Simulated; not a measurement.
Program: an electronic-structure code.

Input file:

```yaml
accuracy: low
crystal:
  lattice:
    - [3.87133, -6.45188, 0.0]
    - [3.87133, 6.45188, 0.0]
    - [0.0, 0.0, 12.77953]
  atoms:
    - { symbol: Cs, position: [0.6745, 0.3255, 0.75] }
    - { symbol: Cs, position: [0.3255, 0.6745, 0.25] }
    - { symbol: Cs, position: [0.0139, 0.0139, 0.5] }
    - { symbol: Cs, position: [0.9861, 0.9861, 0.0] }
    - { symbol: Cu, position: [0.6513, 0.3395, 0.1213] }
    - { symbol: Cu, position: [0.3395, 0.6513, 0.8787] }
    - { symbol: Cu, position: [0.6605, 0.3487, 0.3787] }
    - { symbol: Br, position: [0.1894, 0.3388, 0.7205] }
    - { symbol: Br, position: [0.8106, 0.6612, 0.2205] }
    - { symbol: Br, position: [0.6612, 0.8106, 0.7795] }
    - { symbol: Br, position: [0.3388, 0.1894, 0.2795] }
    - { symbol: Br, position: [0.1975, 0.8025, 0.75] }
    - { symbol: Br, position: [0.8025, 0.1975, 0.25] }
    - { symbol: Br, position: [0.5291, 0.5291, 0.5] }
    - { symbol: Br, position: [0.4709, 0.4709, 0.0] }
    - { symbol: Br, position: [0.0007, 0.5221, 0.4738] }
    - { symbol: Br, position: [0.9993, 0.4779, 0.9738] }
    - { symbol: Br, position: [0.4779, 0.9993, 0.0262] }
    - { symbol: Br, position: [0.5221, 0.0007, 0.5262] }
basis:
  ecutwfc: 420.0
kpoints:
  mp_grid: { grid: [2, 2, 1] }
hamiltonian:
  xc: pbe
scf:
  occupations: { method: fermi_dirac, width: 0.05 }
  lower_state_search: "off"
md:
  timestep: 3
  n_steps: 400
  ensemble: npt_langevin
  temperature: 500.0
  initial_velocities: maxwell_boltzmann
  seed: 637743
  friction: 0.02
  pressure: 20.0
  fix_cell: [angles]
```

Run as:

```bash
$ dft run input.yaml --threads 2 --pin off --max-ram 5120MiB --backend cpu --events-out ev --progress --plain --runs-dir out
```

**Question.** What happens?

**Answer.** The input was rejected before any iteration.

```
Error: invalid value for `md.fix_cell`: [angles] moves the lengths of a cell of three orthogonal vectors, or of a hexagonal pair and its axis, to one part in 10,000 — type the conventional cell (crystal.reduce_to_primitive: false), its vectors to more digits where they are rounded, or move the angles too (md.fix_cell: [])
```

The PBE dynamics run behind this (19 atoms in its input) lasted 0.06 s of wall time on 2 threads of Arm Neoverse V2. The host was shared, and the program was a development build.
